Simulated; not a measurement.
# BaTiO3: a test of stability by relaxation and further scans, part 2 of 3

Aim: for BaTiO3, disturb the structure and relax it again.

DFT PBE, scalar-relativistic, plane waves, PAW. Earlier steps stand in the parts before.

### 6 Relaxing from there

input.yaml reads:

```yaml
crystal:
  lattice:
    - [3.9853536484, 0.0, 0.0]
    - [0.0, 3.9853536484, 0.0]
    - [0.0, 0.0, 4.2018073103]
  atoms:
    - { symbol: Ba, position: [-0.0019018399, 0.0240023749, 0.9823114675] }
    - { symbol: Ti, position: [0.5152599478, 0.4569551504, 0.4520803818] }
    - { symbol: O, position: [0.4943398927, 0.5194301826, 0.0441872197] }
    - { symbol: O, position: [0.4992199377, -0.0054966831, 0.5470807539] }
    - { symbol: O, position: [-0.0069179384, 0.5051089752, 0.5023401771] }
basis:
  ecutwfc: 420
kpoints:
  mp_grid: { grid: [6, 6, 6] }
hamiltonian:
  xc: pbe
scf:
  occupations: { method: gaussian, width: 0.05 }
output:
  forces: true
  stress: true
  eigenvalues: true
relax:
  adjacent_minimum: "off"
  f_tol: 0.01
  max_steps: 80
  cell: { stress_tol: 0.1 }
```

Launch:

```bash
$ dft run input.yaml --threads 2 --pin off --max-ram 5120MiB --backend cpu --events-out ev --progress --plain --runs-dir out
```

Standard output:

```text
Warning: RAYON_NUM_THREADS=2 ignored (pool sized by the plan → 2); use --threads N
Engine: dft, x86_64-unknown-linux-gnu
Pseudopotentials: kind: paw
Pseudopotential: Ba, paw, valence charge 10, recommended cutoff 420 eV (normal), Ba.paw
Pseudopotential: Ti, paw, valence charge 12, recommended cutoff 420 eV (normal), Ti.paw
Pseudopotential: O, paw, valence charge 6, recommended cutoff 420 eV (normal), O.paw
Functional definition: PBE
  parameter kappa = 0.804
  parameter beta = 0.06672455060314922
  exchange = pbe_x(kappa = kappa, mu = beta*pi^2/3)
  correlation = pbe_c(beta = beta)
Crystal: 5 atoms, lattice volume = 66.737 Å³
Basis set: ecut = 420 eV, 1303 PW (Γ), exchange–correlation on 54×54×60 points (8 copies of the dense FFT grid, shifted against one another)
Bands: 25, of which v1, the nominal top of the filled ones, is band 20 counted from 1 (19 counted from 0)
Symmetry: 1 space group operations
Space group: P1 (ITA 1), of the structure as read, at distance tolerance 4.1e-5 Å
k-points: 112 of 216 (time reversal used)
Non-local potential: Ba, projectors of the file, l = 0: 3, l = 1: 2, l = 2: 2, l = 3: 2
Non-local potential: Ti, projectors of the file, l = 0: 3, l = 1: 2, l = 2: 3, l = 3: 1
Non-local potential: O, projectors of the file, l = 0: 2, l = 1: 2, l = 2: 1
PAW form: soft (Blöchl's): semilocal exchange-correlation on the pseudo side does not see the compensation charge
PAW one-centre angular grid: Ba, 194 points (default); XC on 64 Gauss nodes
PAW one-centre angular grid: Ti, 590 points (default); XC on 64 Gauss nodes
PAW one-centre angular grid: O, 110 points (default); XC on 64 Gauss nodes
Initial density: superposition of atomic densities (neutral atoms: chi_scale 0, normalization atom), corrected by the library's trained network
Initial wavefunctions: pseudopotential atomic-orbital guess
Functional: x = pbe(κ = 0.804, μ = 0.2195149727645171), c = pbe(β = 0.06672455060314922)
SCF iter   1: F=—  HF=-10159.303391 eV  |F-HF|=—  |Δ(HF+E_count)|=         —  Δρ=1.69e-3  dr2=1.01e-3  ethr=1.77e-3  ⟨swp⟩=6.1  Hψ=13986  notcnv=0
preconditioner: auto → Resta (q_TF=auto, 2.505 Å⁻¹)  ε∞=5.4  [insulator: Δε(μ)=2.541 eV  Ē_g=12.272 eV  σ=0.050 eV  W_gap=1.00  n_scr=18 (ndim 8)  ℏωp=25.7 eV  f_vac=0.000  D(μ)=0.00/eV (n_scr^D=0)  ε∞_Penn≈5.4]
SCF iter   2: F=—  HF=-10159.303869 eV  |F-HF|=—  |Δ(HF+E_count)|=   4.78e-4  Δρ=8.06e-4  dr2=2.06e-4  ethr=2.53e-6  ⟨swp⟩=2.0  Hψ=5888  notcnv=0
SCF iter   3: F=—  HF=-10159.304129 eV  |F-HF|=—  |Δ(HF+E_count)|=   2.60e-4  Δρ=1.91e-4  dr2=1.94e-5  ethr=5.15e-7  ⟨swp⟩=2.0  Hψ=3748  notcnv=0
SCF iter   4: F=—  HF=-10159.304122 eV  |F-HF|=—  |Δ(HF+E_count)|=   6.60e-6  Δρ=4.90e-5  dr2=1.98e-6  ethr=4.86e-8  ⟨swp⟩=2.1  Hψ=4788  notcnv=0
SCF iter   5: F=—  HF=-10159.304123 eV  |F-HF|=—  |Δ(HF+E_count)|=   2.45e-7  Δρ=1.87e-5  dr2=2.61e-7  ethr=4.94e-9  ⟨swp⟩=2.1  Hψ=4247  notcnv=0
SCF iter   6: F=-10159.304123 eV  HF=-10159.304123 eV  |F-HF|=4.70e-9  |Δ(HF+E_count)|=   9.64e-8  Δρ=4.00e-6  dr2=1.17e-8  ethr=2.50e-10  ⟨swp⟩=9.1  Hψ=13164  notcnv=0
SCF 1 converged in 6 iterations: F = -10159.304123 eV  dr2 = 1.17e-8
relax step   1: F+E_penalty+E_count = -10159.30412266 eV  Δ(F+E_penalty+E_count) = +0.000e0 eV  max|allowed force component| = 2.171e0 eV/Å  Δτ_max = 0.0000 Å  P = +4.399 GPa  Ω = 66.737 Å³  (6 SCF iters, dr2 threshold 1.00e-7 eV, accepted)
Crystal: 5 atoms, lattice volume = 68.886 Å³
Basis set: ecut = 420 eV, 1351 PW (Γ), exchange–correlation on 54×54×60 points (8 copies of the dense FFT grid, shifted against one another)
Initial density: handed on by an earlier stage of this run
Initial wavefunctions: those handed on with the density
iter 1 solved again at ethr=6.50e-4 eV; its pass at ethr=3.10e-3 eV (dr2=2.60e-1 eV) is discarded
SCF iter   1: F=—  HF=-10159.626191 eV  |F-HF|=—  |Δ(HF+E_count)|=         —  Δρ=1.91e-2  dr2=2.62e-1  ethr=6.50e-4  ⟨swp⟩=1.0  Hψ=16202  notcnv=0
preconditioner: auto → Resta (q_TF=auto, 2.492 Å⁻¹)  ε∞=5.4  [insulator: Δε(μ)=2.264 eV  Ē_g=12.134 eV  σ=0.050 eV  W_gap=1.00  n_scr=18 (ndim 8)  ℏωp=25.3 eV  f_vac=0.000  D(μ)=0.00/eV (n_scr^D=0)  ε∞_Penn≈5.4]
SCF iter   2: F=—  HF=-10159.566779 eV  |F-HF|=—  |Δ(HF+E_count)|=   5.94e-2  Δρ=9.41e-3  dr2=7.16e-2  ethr=6.50e-4  ⟨swp⟩=3.1  Hψ=4724  notcnv=0
SCF iter   3: F=—  HF=-10159.546952 eV  |F-HF|=—  |Δ(HF+E_count)|=   1.98e-2  Δρ=1.91e-3  dr2=2.77e-3  ethr=1.79e-4  ⟨swp⟩=2.1  Hψ=4726  notcnv=0  defer=1
SCF iter   4: F=—  HF=-10159.546650 eV  |F-HF|=—  |Δ(HF+E_count)|=   3.02e-4  Δρ=5.91e-4  dr2=2.39e-4  ethr=6.91e-6  ⟨swp⟩=2.0  Hψ=5000  notcnv=0  defer=1
SCF iter   5: F=—  HF=-10159.546518 eV  |F-HF|=—  |Δ(HF+E_count)|=   1.33e-4  Δρ=1.63e-4  dr2=1.23e-5  ethr=5.98e-7  ⟨swp⟩=2.1  Hψ=4244  notcnv=0  defer=1
SCF iter   6: F=—  HF=-10159.546525 eV  |F-HF|=—  |Δ(HF+E_count)|=   7.43e-6  Δρ=4.01e-5  dr2=8.43e-7  ethr=3.08e-8  ⟨swp⟩=2.0  Hψ=4979  notcnv=0  defer=1
SCF iter   7: F=-10159.546526 eV  HF=-10159.546526 eV  |F-HF|=1.45e-8  |Δ(HF+E_count)|=   6.95e-7  Δρ=8.80e-6  dr2=5.25e-8  ethr=1.25e-9  ⟨swp⟩=6.8  Hψ=13757  notcnv=0
SCF 2 converged in 7 iterations: F = -10159.546526 eV  dr2 = 5.25e-8
relax step   2: F+E_penalty+E_count = -10159.54652573 eV  Δ(F+E_penalty+E_count) = -2.424e-1 eV  max|allowed force component| = 5.286e-1 eV/Å  Δτ_max = 0.1924 Å  P = -0.654 GPa  Ω = 68.886 Å³  energy of the carried Pulay correction = -6.954e-3 eV  (7 SCF iters, dr2 threshold 5.00e-7 eV, accepted)
Crystal: 5 atoms, lattice volume = 66.514 Å³
Basis set: ecut = 420 eV, 1305 PW (Γ), exchange–correlation on 54×54×60 points (8 copies of the dense FFT grid, shifted against one another)
iter 1 solved again at ethr=1.35e-4 eV; its pass at ethr=3.10e-3 eV (dr2=5.41e-2 eV) is discarded
SCF iter   1: F=—  HF=-10159.625126 eV  |F-HF|=—  |Δ(HF+E_count)|=         —  Δρ=8.80e-3  dr2=5.47e-2  ethr=1.35e-4  ⟨swp⟩=1.0  Hψ=15040  notcnv=0
preconditioner: auto → Resta (q_TF=auto, 2.507 Å⁻¹)  ε∞=5.5  [insulator: Δε(μ)=2.258 eV  Ē_g=12.203 eV  σ=0.050 eV  W_gap=1.00  n_scr=18 (ndim 8)  ℏωp=25.8 eV  f_vac=0.000  D(μ)=0.00/eV (n_scr^D=0)  ε∞_Penn≈5.5]
SCF iter   2: F=—  HF=-10159.617830 eV  |F-HF|=—  |Δ(HF+E_count)|=   7.30e-3  Δρ=4.78e-3  dr2=1.82e-2  ethr=1.35e-4  ⟨swp⟩=2.1  Hψ=3367  notcnv=0
SCF iter   3: F=—  HF=-10159.614361 eV  |F-HF|=—  |Δ(HF+E_count)|=   3.47e-3  Δρ=5.35e-4  dr2=1.74e-4  ethr=4.55e-5  ⟨swp⟩=2.1  Hψ=5122  notcnv=0  defer=1
SCF iter   4: F=—  HF=-10159.614121 eV  |F-HF|=—  |Δ(HF+E_count)|=   2.40e-4  Δρ=1.57e-4  dr2=1.76e-5  ethr=4.34e-7  ⟨swp⟩=2.3  Hψ=4815  notcnv=0  defer=1
SCF iter   5: F=—  HF=-10159.614125 eV  |F-HF|=—  |Δ(HF+E_count)|=   4.71e-6  Δρ=5.43e-5  dr2=1.58e-6  ethr=4.39e-8  ⟨swp⟩=2.2  Hψ=4792  notcnv=0  defer=1
SCF iter   6: F=-10159.614126 eV  HF=-10159.614126 eV  |F-HF|=5.44e-8  |Δ(HF+E_count)|=   3.04e-7  Δρ=1.77e-5  dr2=1.59e-7  ethr=1.25e-9  ⟨swp⟩=7.0  Hψ=14166  notcnv=0
SCF 3 converged in 6 iterations: F = -10159.614126 eV  dr2 = 1.59e-7
relax step   3: F+E_penalty+E_count = -10159.61412564 eV  Δ(F+E_penalty+E_count) = -6.760e-2 eV  max|allowed force component| = 2.334e-1 eV/Å  Δτ_max = 0.0652 Å  P = +1.214 GPa  Ω = 66.514 Å³  energy of the carried Pulay correction = +7.346e-4 eV  (6 SCF iters, dr2 threshold 5.00e-7 eV, accepted)
[... 12 lines left out ...]
relax step   4: F+E_penalty+E_count = -10159.62353272 eV  Δ(F+E_penalty+E_count) = -9.407e-3 eV  max|allowed force component| = 1.281e-1 eV/Å  Δτ_max = 0.0376 Å  P = -0.460 GPa  Ω = 66.931 Å³  energy of the carried Pulay correction = -6.366e-4 eV  (6 SCF iters, dr2 threshold 5.00e-7 eV, accepted)
[... 13 lines left out ...]
relax step   5: F+E_penalty+E_count = -10159.62563082 eV  Δ(F+E_penalty+E_count) = -2.098e-3 eV  max|allowed force component| = 5.755e-2 eV/Å  Δτ_max = 0.0077 Å  P = +0.049 GPa  Ω = 66.735 Å³  energy of the carried Pulay correction = +8.310e-6 eV  (6 SCF iters, dr2 threshold 5.00e-7 eV, accepted)
[... 11 lines left out ...]
relax step   6: F+E_penalty+E_count = -10159.62760398 eV  Δ(F+E_penalty+E_count) = -1.973e-3 eV  max|allowed force component| = 5.543e-2 eV/Å  Δτ_max = 0.0562 Å  P = +0.030 GPa  Ω = 67.167 Å³  energy of the carried Pulay correction = -1.408e-3 eV  (6 SCF iters, dr2 threshold 2.07e-7 eV, accepted)
[... 12 lines left out ...]
relax step   7: F+E_penalty+E_count = -10159.62947517 eV  Δ(F+E_penalty+E_count) = -1.871e-3 eV  max|allowed force component| = 3.154e-3 eV/Å  Δτ_max = 0.0099 Å  P = -0.057 GPa  Ω = 66.968 Å³  energy of the carried Pulay correction = -7.582e-4 eV  (6 SCF iters, dr2 threshold 3.80e-7 eV, accepted)
[... 10 lines left out ...]
relax step   8: F+E_penalty+E_count = -10159.63170072 eV  Δ(F+E_penalty+E_count) = -2.226e-3 eV  max|allowed force component| = 3.350e-3 eV/Å  Δτ_max = 0.0000 Å  P = -0.008 GPa  Ω = 66.968 Å³  stress off target by 2.01e-1 GPa  SCF on the basis re-selected at this cell (its energy is not comparable with the rows above)  (6 SCF iters)
[... 13 lines left out ...]
relax step   9: F+E_penalty+E_count = -10159.63230897 eV  Δ(F+E_penalty+E_count) = -6.082e-4 eV  max|allowed force component| = 1.559e-3 eV/Å  Δτ_max = 0.0124 Å  P = +0.001 GPa  Ω = 66.930 Å³  energy of the carried Pulay correction = +1.362e-4 eV  (6 SCF iters, dr2 threshold 1.01e-7 eV, accepted)
Basis set: ecut = 420 eV, 1337 PW (Γ), exchange–correlation on 60×60×60 points (8 copies of the dense FFT grid, shifted against one another)
iter 1 solved again at ethr=2.50e-8 eV; its pass at ethr=3.10e-3 eV (dr2=9.99e-6 eV) is discarded
SCF iter   1: F=—  HF=-10159.632029 eV  |F-HF|=—  |Δ(HF+E_count)|=         —  Δρ=8.05e-5  dr2=2.18e-7  ethr=2.50e-8  ⟨swp⟩=3.2  Hψ=22553  notcnv=0
preconditioner: auto → Resta (q_TF=auto, 2.504 Å⁻¹)  ε∞=5.5  [insulator: Δε(μ)=2.563 eV  Ē_g=12.050 eV  σ=0.050 eV  W_gap=1.00  n_scr=18 (ndim 8)  ℏωp=25.7 eV  f_vac=0.000  D(μ)=0.00/eV (n_scr^D=0)  ε∞_Penn≈5.5]
SCF iter   2: F=—  HF=-10159.632207 eV  |F-HF|=—  |Δ(HF+E_count)|=   1.78e-4  Δρ=4.09e-5  dr2=5.39e-8  ethr=5.44e-10  ⟨swp⟩=2.8  Hψ=5144  notcnv=0
SCF iter   3: F=—  HF=-10159.632215 eV  |F-HF|=—  |Δ(HF+E_count)|=   7.58e-6  Δρ=4.88e-6  dr2=1.57e-9  ethr=1.35e-10  ⟨swp⟩=2.0  Hψ=4535  notcnv=0
iter 4 did not close the SCF: its close was put off for the readings that it lacked (scf_convergence_deferred on its scf_iter line)
SCF iter   4: F=-10159.632215 eV  HF=-10159.632215 eV  |F-HF|=3.93e-10  |Δ(HF+E_count)|=   8.53e-8  Δρ=1.01e-6  dr2=1.72e-10  ethr=3.91e-12  ⟨swp⟩=2.0  Hψ=4950  notcnv=0
iter 5 did not close the SCF: its close was put off for the readings that it lacked (scf_convergence_deferred on its scf_iter line)
SCF iter   5: F=-10159.632215 eV  HF=-10159.632215 eV  |F-HF|=5.46e-11  |Δ(HF+E_count)|=  3.60e-10  Δρ=4.37e-7  dr2=4.11e-11  ethr=1.00e-12  ⟨swp⟩=1.1  Hψ=2806  notcnv=0
SCF iter   6: F=-10159.632215 eV  HF=-10159.632215 eV  |F-HF|=0.00e0  |Δ(HF+E_count)|=  6.18e-11  Δρ=6.88e-8  dr2=1.78e-12  ethr=1.00e-12  ⟨swp⟩=4.0  Hψ=8940  notcnv=0
SCF 10 converged in 6 iterations: F = -10159.632215 eV  dr2 = 1.78e-12
relax step  10: F+E_penalty+E_count = -10159.63221487 eV  Δ(F+E_penalty+E_count) = +9.410e-5 eV  max|allowed force component| = 1.603e-3 eV/Å  Δτ_max = 0.0000 Å  P = +0.001 GPa  Ω = 66.930 Å³  stress off target by 8.90e-2 GPa  SCF on the basis re-selected at this cell (its energy is not comparable with the rows above)  (6 SCF iters)
basis re-selected at this cell: Δ(F+E_penalty+E_count) = +9.410e-5 eV, ΔP = +0.001 GPa vs the last step (what re-selecting the basis moved, of the pressure what is left beyond the Pulay correction that the steps carried, after the strain that the cell walked since its last selection, with what the two solves' SCF thresholds leave and, on support functions, any second-order correction that the steps lacked; it is no measure of the basis error at this ecutwfc). The dense FFT grid was sized anew with the basis: this SCF ran on 30×30×30 points, the steps before it on 27×27×30, so part of this shift can come from that change (see relax.cell in the input reference). This SCF's stress stands 8.90e-2 GPa from its target on what of the cell is left free (relax.cell.stress_tol is 1.00e-1 GPa) and its largest allowed force component is 1.60e-3 eV/Å (relax.f_tol is 1.00e-2 eV/Å): within both
SCF converged after 6 iterations
Free energy (F): -10159.632215 eV
Harris-Foulkes:  -10159.632215 eV  (|F-HF|=0.00e0)
Internal energy: -10159.632215 eV  (E = F + TS)
E sigma→0 (E₀):  -10159.632215 eV
Fermi energy:    10.942808 eV
--- Per-component energies (eV) ---
  E_band       = -162.843572
  E_kinetic    = 968.671505
  E_local      = -2183.142581  (includes V_loc(G=0)·N_el)
  E_nonlocal   = 203.916821
  E_hartree    = 851.174912
  E_xc         = -490.842862
  E_vxc        = -545.244595  (∫ρ·V_xc dr)
  E_paw        = -6744.750954  (= ΣΔE_a)
  E_vpaw       = -309.401903  (= ΣTr[D̂ρ^β])
  E_aug_tail   = 0.007367  (compensation charges beyond the density's cutoff)
  E_ewald      = -2764.666422
  E_smearing   = -0.000000  (= −TS)
  E_closure    = 0.000000  (closes the sum)
  Σ components = -10159.632215   (vs F -10159.632215, Δ=0.00e0)
--- Forces (eV/Å), atoms counted from 1 ---
  atom   1  Ba     0.00004151    -0.00004441     0.00094323
  atom   2  Ti     0.00160317    -0.00139636    -0.00028306
  atom   3  O     -0.00087148     0.00083987    -0.00091787
  atom   4  O     -0.00043825     0.00015832     0.00011132
  atom   5  O     -0.00033255     0.00044011     0.00014449
  max |Σ_I F_I| component: 2.46e-6 eV/Å
--- Stress (GPa, compression-positive) ---
        0.047150      -0.007027       0.003608
       -0.007027       0.045622      -0.003879
        0.003608      -0.003879      -0.088785
  P = ⅓ Tr σ = 0.0013 GPa (0.013 kbar)
--- Band table (eV; the first three rows and the last of 112) ---
  k-point 0: bands = ["-46.5681", "-22.8489", "-22.8294", "-22.8277", "-15.0998", "-7.0252", "-6.3729", "-6.3541", "-0.2831", "-0.2666", "-0.2660", "7.4678", "7.4857", "7.4875", "8.2634", "8.2828", "8.6274", "8.9823", "9.1233", "9.1349", "12.2245", "12.3015", "12.4538", "14.1811", "14.1935"]
  k-point 1: bands = ["-46.5680", "-22.8589", "-22.8290", "-22.8273", "-15.0773", "-7.0370", "-6.3598", "-6.3470", "-0.2353", "-0.2338", "-0.1929", "7.0523", "7.4198", "7.4309", "8.0533", "8.0759", "8.4625", "8.6703", "9.0640", "9.0660", "12.2595", "12.5906", "12.6143", "14.1789", "14.7331"]
  k-point 2: bands = ["-46.5677", "-22.8789", "-22.8282", "-22.8265", "-15.0315", "-7.1242", "-6.3330", "-6.2565", "-0.1719", "-0.1659", "-0.0156", "6.2988", "7.2260", "7.2403", "7.7745", "7.7820", "8.1520", "8.2554", "8.8029", "8.9168", "12.3373", "13.0978", "13.2209", "14.1646", "15.4085"]
  k-point 111: bands = ["-46.5661", "-22.8837", "-22.8690", "-22.8670", "-14.8854", "-6.2364", "-6.1939", "-6.1837", "-0.9035", "-0.8971", "-0.8600", "5.4870", "6.2061", "6.2218", "7.2950", "7.3201", "7.3728", "9.5787", "9.5932", "9.6611", "13.8436", "14.0445", "14.0740", "16.0753", "16.1294"]
--- Relaxed structure (8 steps of the walk, 8 accepted, 2 SCFs on fresh bases) ---
  F+E_penalty+E_count = -10159.63221487 eV   max|allowed force component| = 1.603e-3 eV/Å   (the final SCF, on the basis selected at the relaxed cell)
  cell:  # Å, volume = 66.9300 Å³
    - [4.047317348515621, -0.008994070713137878, -0.011213181321336347]
    - [-0.008994070713137878, 4.048299203431579, 0.011298623091671872]
    - [-0.011822194817422539, 0.011912277125512037, 4.0849792910386435]
  atoms:
    - { symbol: Ba, position: [0.00842642205169992, -0.00849272890711997, 0.9947473993220388] }
    - { symbol: Ti, position: [0.521937498987134, 0.47793259560496376, 0.47940845091535506] }
    - { symbol: O, position: [0.4937677784782017, 0.5062535037799647, 0.026191773399295883] }
    - { symbol: O, position: [0.4925027909647592, 0.016749106529840588, 0.5138072390438239] }
    - { symbol: O, position: [-0.016634490581794382, 0.507557522992351, 0.513845137319487] }
```

Wall time 65 s (2 threads of Intel Xeon Platinum 8488C (Sapphire Rapids), shared host); peak memory 0.53 GiB.

The steps of the relaxation:

| step | energy from step 1 (eV/cell) | largest force component (eV/Å) | pressure (GPa) | volume (Å³) |
| --- | --- | --- | --- | --- |
| 1 | 0.0000 | 2.1707 | 4.40 | 66.74 |
| 2 | -0.2424 | 0.5286 | -0.65 | 68.89 |
| 3 | -0.3100 | 0.2334 | 1.21 | 66.51 |
| 4 | -0.3194 | 0.1281 | -0.46 | 66.93 |
| 5 | -0.3215 | 0.0575 | 0.05 | 66.73 |
| 6 | -0.3235 | 0.0554 | 0.03 | 67.17 |
| 7 | -0.3254 | 0.0032 | -0.06 | 66.97 |
| 8 | -0.3276 | 0.0034 | -0.01 | 66.97 |
| 9 | -0.3282 | 0.0016 | 0.00 | 66.93 |
| 10 | -0.3281 | 0.0016 | 0.00 | 66.93 |

Step 1 is the start. Steps 8, 10 each repeat the geometry before them on a plane-wave basis chosen anew, so the energy can jump there without any move.

|  | before | after | change |
| --- | --- | --- | --- |
| a (Å) | 3.985 | 4.047 | +1.6 % |
| b (Å) | 3.985 | 4.048 | +1.6 % |
| c (Å) | 4.202 | 4.085 | -2.8 % |
| α (°) | 90.00 | 89.67 | -0.4 % |
| β (°) | 90.00 | 90.32 | +0.4 % |
| γ (°) | 90.00 | 90.26 | +0.3 % |
| volume (Å³/atom) | 13.35 | 13.39 | +0.3 % |
| shortest distance (Å) | 1.734 | 1.857 | +7.1 % |
| space group (0.01 Å) | P1 | Cm | changed |

(Part 2 of 3 ends here.)
